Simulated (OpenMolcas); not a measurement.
# Tb³⁺ among point charges: CASSCF levels and susceptibility, part 2 of 2

How does a field of 6 point charges split the states of Tb³⁺, and what χT follows?

OpenMolcas 26.06; ANO-RCC-VDZP, DKH2, active space 8 electrons in 7 orbitals (4f), orbitals: highest spin of each parity. Surroundings: 6 point charges of -1 e arranged as an octahedron (Oh), 2.68 Å from the ion.

## Step 6: State interaction with spin-orbit coupling

Contents of a.inp:

```
&RASSI
NrOfJobIphs=2 7 62
1 2 3 4 5 6 7
1 2 3 4 5 6 7 8 9 10 11 12 13 14 15 16 17 18 19 20 21 22 23 24 25 26 27
28 29 30 31 32 33 34 35 36 37 38 39 40 41 42 43 44 45 46 47 48 49 50 51
52 53 54 55 56 57 58 59 60 61 62
IphNames
JOB001
JOB002
EJob
SpinOrbit
DIPRint=1.0
SOCoupling=1000.0
Subsets=2
Property=9
'ANGMOM' 1 'ANGMOM' 2 'ANGMOM' 3 'MLTPL  1' 1 'MLTPL  1' 2 'MLTPL  1' 3
'AMFI' 1 'AMFI' 2 'AMFI' 3
SOProperty=3
'ANGMOM' 1 'ANGMOM' 2 'ANGMOM' 3
```

Standard output:

```text
SPIN-FREE ENERGIES:
  (Shifted by EMIN (a.u.) =     -11700.9360548581)

 SF State       Relative EMIN(au)   Rel lowest level(eV)    D:o, cm**(-1)      L_eff

     1             0.0000000000        0.0000000000              0.0000         3.0
     2             0.0005896402        0.0160449260            129.4111         3.0
     3             0.0005896402        0.0160449260            129.4111         3.0
     4             0.0005896402        0.0160449260            129.4111         3.0
     5             0.0011848371        0.0322410613            260.0417         3.0
     6             0.0011848371        0.0322410613            260.0417         3.0
     7             0.0011848371        0.0322410613            260.0417         3.0
     8             0.1170551144        3.1852319293          25690.6281         2.0
     9             0.1170551144        3.1852319293          25690.6281         2.0
    10             0.1170918161        3.1862306332          25698.6832         2.0
    11             0.1170918161        3.1862306332          25698.6832         2.0
    12             0.1170918161        3.1862306332          25698.6832         2.0
    13             0.1334161741        3.6304390455          29281.4656         8.0
    14             0.1334503549        3.6313691509          29288.9674         8.0
    15             0.1334503549        3.6313691509          29288.9674         8.0
    16             0.1334503549        3.6313691509          29288.9674         8.0
    17             0.1334710334        3.6319318417          29293.5058         8.0
    18             0.1334710334        3.6319318417          29293.5058         8.0
    19             0.1338826395        3.6431322142          29383.8429         8.0
    20             0.1338826395        3.6431322142          29383.8429         8.0
    21             0.1338826395        3.6431322142          29383.8429         8.0
    22             0.1340762024        3.6483993289          29426.3251         8.0
    23             0.1340762024        3.6483993289          29426.3251         8.0
    24             0.1340762024        3.6483993289          29426.3251         8.0
    25             0.1342149171        3.6521739489          29456.7695         8.0
    26             0.1342149171        3.6521739489          29456.7695         8.0
    27             0.1342615069        3.6534417233          29466.9947         8.0
    28             0.1342615069        3.6534417233          29466.9947         8.0
    29             0.1342615069        3.6534417233          29466.9947         8.0
    30             0.1397867055        3.8037900346          30679.6357         4.0
    31             0.1397867055        3.8037900346          30679.6357         4.0
    32             0.1397867055        3.8037900346          30679.6357         4.0
    33             0.1399965696        3.8095007278          30725.6955         4.0
    34             0.1399965696        3.8095007278          30725.6955         4.0
    35             0.1400498586        3.8109507951          30737.3911         4.0
    36             0.1400498586        3.8109507951          30737.3911         4.0
    37             0.1400498586        3.8109507951          30737.3911         4.0
    38             0.1401276892        3.8130686752          30754.4729         4.0
    39             0.1612962285        4.3890939742          35400.4303         5.0
    40             0.1612962285        4.3890939742          35400.4303         5.0
Eigenvalues of complex Hamiltonian:
   -----------------------------------
  (Shifted by EMIN (a.u.) =     -11700.9360548581)

 SO State       Relative EMIN(au)   Rel lowest level(eV)    D:o, cm**(-1)     J-value

     1            -0.0164995878        0.0000000000              0.0000         4.8
     2            -0.0164432029        0.0015343122             12.3751         4.8
     3            -0.0164432029        0.0015343122             12.3751         4.9
     4            -0.0164432029        0.0015343122             12.3751         4.7
     5            -0.0163780272        0.0033078346             26.6795         4.4
     6            -0.0163780272        0.0033078340             26.6795         5.6
     7            -0.0163780272        0.0033078340             26.6795         4.4
     8            -0.0161184984        0.0103699720             83.6395         4.8
     9            -0.0160402932        0.0124980429            100.8035         5.7
    10            -0.0160402932        0.0124980446            100.8035         5.7
    11            -0.0160402932        0.0124980445            100.8035         2.1
    12            -0.0160139860        0.0132139001            106.5773         5.3
    13            -0.0160139859        0.0132139012            106.5773         4.3
    14            -0.0073204306        0.2497775919           2014.5921         4.7
    15            -0.0073204306        0.2497775925           2014.5921         3.5
    16            -0.0073204306        0.2497775918           2014.5921         3.7
    17            -0.0071904278        0.2533151504           2043.1245         3.7
    18            -0.0071904278        0.2533151505           2043.1245         3.7
    19            -0.0071904278        0.2533151504           2043.1245         4.6
    20            -0.0070095591        0.2582368369           2082.8206         3.4
    21            -0.0070095591        0.2582368369           2082.8206         4.5
    22            -0.0069627574        0.2595103768           2093.0923         4.2
    23            -0.0069627574        0.2595103768           2093.0923         3.6
    24            -0.0069627574        0.2595103770           2093.0923         4.2
    25            -0.0011064218        0.4188693860           3378.4094         3.2
    26            -0.0010016767        0.4217196466           3401.3983         3.0
    27            -0.0010016767        0.4217196466           3401.3983         3.5
    28            -0.0010016767        0.4217196466           3401.3983         3.0
    29            -0.0009209601        0.4239160569           3419.1136         3.4
    30            -0.0009209601        0.4239160571           3419.1136         3.0
    31            -0.0005989411        0.4326786399           3489.7886         3.1
    32            -0.0005989411        0.4326786399           3489.7886         3.5
    33            -0.0005989411        0.4326786407           3489.7886         3.0
    34             0.0040644276        0.5595753658           4513.2797         3.0
    35             0.0040644276        0.5595753659           4513.2797         2.0
    36             0.0040644276        0.5595753658           4513.2797         2.0
    37             0.0041501814        0.5619088468           4532.1005         2.4
    38             0.0041501814        0.5619088465           4532.1005         2.4
    39             0.0041501814        0.5619088468           4532.1005         2.4
    40             0.0042654409        0.5650452168           4557.3970         2.4
    41             0.0078720227        0.6631853087           5348.9502         1.0
Weights of the five most important spin-orbit-free states for each spin-orbit state.

 SO State  Total energy (au)           Spin-free states, spin, and weights
 -------------------------------------------------------------------------------------------------------
    1        -0.016500       1 3.0  0.3228    3 3.0  0.1677    2 3.0  0.1677    4 3.0  0.1677    6 3.0  0.0481
    2        -0.016443       1 3.0  0.2890    2 3.0  0.2059    4 3.0  0.1857    3 3.0  0.0909    7 3.0  0.0881
    3        -0.016443       1 3.0  0.2890    3 3.0  0.2586    4 3.0  0.1198    2 3.0  0.1041    5 3.0  0.0909
    4        -0.016443       1 3.0  0.2890    4 3.0  0.1769    2 3.0  0.1725    3 3.0  0.1330    7 3.0  0.0821
    5        -0.016378       1 3.0  0.2586    4 3.0  0.2206    7 3.0  0.2065    2 3.0  0.2059    5 3.0  0.0319
    6        -0.016378       1 3.0  0.2586    3 3.0  0.2193    2 3.0  0.2069    5 3.0  0.1993    6 3.0  0.0392
    7        -0.016378       1 3.0  0.2586    3 3.0  0.2072    4 3.0  0.2055    6 3.0  0.1993    5 3.0  0.0392
    8        -0.016118       4 3.0  0.1665    2 3.0  0.1665    3 3.0  0.1665    6 3.0  0.1569    5 3.0  0.1569
    9        -0.016040       5 3.0  0.2999    6 3.0  0.2999    4 3.0  0.1805    2 3.0  0.1685   35 2.0  0.0148
   10        -0.016040       7 3.0  0.2999    5 3.0  0.2999    4 3.0  0.1795    3 3.0  0.1686   37 2.0  0.0147
   11        -0.016040       7 3.0  0.2999    6 3.0  0.2999    3 3.0  0.1804    2 3.0  0.1796   36 2.0  0.0147
   12        -0.016014       6 3.0  0.2925    5 3.0  0.2812    4 3.0  0.1230    2 3.0  0.1223    3 3.0  0.0819
```

Time for these steps: 38 s (1 thread of Intel Xeon 6975P-C (Granite Rapids), shared host).

States without spin-orbit coupling:

| state | degeneracy | E (cm-1) | free-ion L (%) |
| --- | --- | --- | --- |
| 7A2 | 1 | 0 | F (100) |
| 7T2 | 3 | 129 | F (100) |
| 7T1 | 3 | 260 | F (100) |
| 5E | 2 | 25691 | D (100) |
| 5T2 | 3 | 25699 | D (100) |
| 5A1 | 1 | 29281 | L (100) |
| 5T1 | 3 | 29289 | L (100) |
| 5E | 2 | 29294 | L (100) |
| 5T2 | 3 | 29384 | L (100) |
| 5T1 | 3 | 29426 | L (100) |
| 5E | 2 | 29457 | L (100) |
| 5T2 | 3 | 29467 | L (100) |
| 5T2 | 3 | 30680 | G (100) |
| 5E | 2 | 30726 | G (100) |
| 5T1 | 3 | 30737 | G (100) |
| 5A1 | 1 | 30754 | G (100) |
| 5T1 | 3 | 35400 | H (100) |
| 5E | 2 | 35420 | H (100) |
| 5T2 | 3 | 35516 | H (100) |
| 5T1 | 3 | 35560 | H (100) |

With spin-orbit coupling:

| E (cm-1) | Degeneracy | Label | 2S+1 | J | abs mJ (%) |
| --- | --- | --- | --- | --- | --- |
| 0.0 | 1 | A1 | 7 | 6.00 | 4 (87) |
| 12.4 | 3 | T1 | 7 | 6.00 | 4 (33) |
| 26.7 | 3 | T2 | 7 | 6.00 | 5 (41) |
| 83.6 | 1 | A2 | 7 | 6.00 | 2 (69) |
| 100.8 | 3 | T2 | 7 | 6.00 | 1 (54) |
| 106.6 | 2 | E | 7 | 6.00 | 0 (44) |
| 2015 | 3 | T1 | 7 | 5.00 | 5 (35) |
| 2043 | 3 | T2 | 7 | 5.00 | 2 (33) |
| 2083 | 2 | E | 7 | 5.00 | 2 (50) |
| 2093 | 3 | T1 | 7 | 5.00 | 3 (58) |
| 3378 | 1 | A1 | 7 | 4.00 | 0 (58) |
| 3401 | 3 | T1 | 7 | 4.00 | 1 (58) |
| 3419 | 2 | E | 7 | 4.00 | 2 (50) |
| 3490 | 3 | T2 | 7 | 4.00 | 3 (58) |
| 4513 | 3 | T1 | 7 | 3.00 | 3 (42) |
| 4532 | 3 | T2 | 7 | 3.00 | 1 (42) |
| 4557 | 1 | A2 | 7 | 3.00 | 2 (100) |
| 5349 | 3 | T2 | 7 | 2.01 | 1 (66) |
| 5423 | 2 | E | 7 | 2.00 | 2 (50) |
| 5959 | 3 | T1 | 7 | 1.01 | 1 (67) |
| 6254 | 1 | A1 | 7 | 0.02 | 0 (100) |
| 24155 | 1 | A1 | 5 | 4.00 | 0 (58) |
| 24162 | 3 | T1 | 5 | 4.00 | 1 (58) |
| 24167 | 2 | E | 5 | 4.00 | 2 (50) |

The table of states holds 20 of 28 computed; the rest, higher up, is left out.

Powder χT (cm³ K/mol): 2.65 at 2 K, 6.21 at 5 K, 9.12 at 10 K, 10.57 at 20 K, 11.35 at 50 K, 11.64 at 100 K, 11.71 at 150 K, 11.74 at 200 K, 11.76 at 250 K, 11.78 at 300 K.

Stevens parameters of the J = 6 multiplet, 107 cm⁻¹ wide (cm⁻¹): B40 = 7.448e-03, B44 = 3.726e-02, B60 = -1.807e-07, B64 = 4.134e-06.

## Step 7: Outcome

What follows sums up all 2 parts.

```
                                            quantity                            value
                                              method                           CASSCF
                              spin-free ground state  7A2, 1-fold in its orbital part
first state of the same spin within the active space                  7T2 at 129 cm⁻¹
                                        lowest level                        1-fold A1
                                          next level                        12.4 cm⁻¹
                                         χT at 300 K                  11.78 cm³ K/mol
                           effective moment at 300 K                          9.70 μB
```

In words: The spin-free ground state (7A2) comes to 100 % from free-ion F terms and keeps the highest spin of the shell. The quintets, triplets rest on orbitals optimised for another spin in at least one step, which raises them against the optimised states. Not all states of the active space went into the spin-orbit step. High states of lower spin are left out of the spin-orbit mixing, and CASSCF puts spin-flip levels too high. This is an electrostatic model: the charges have no orbitals.
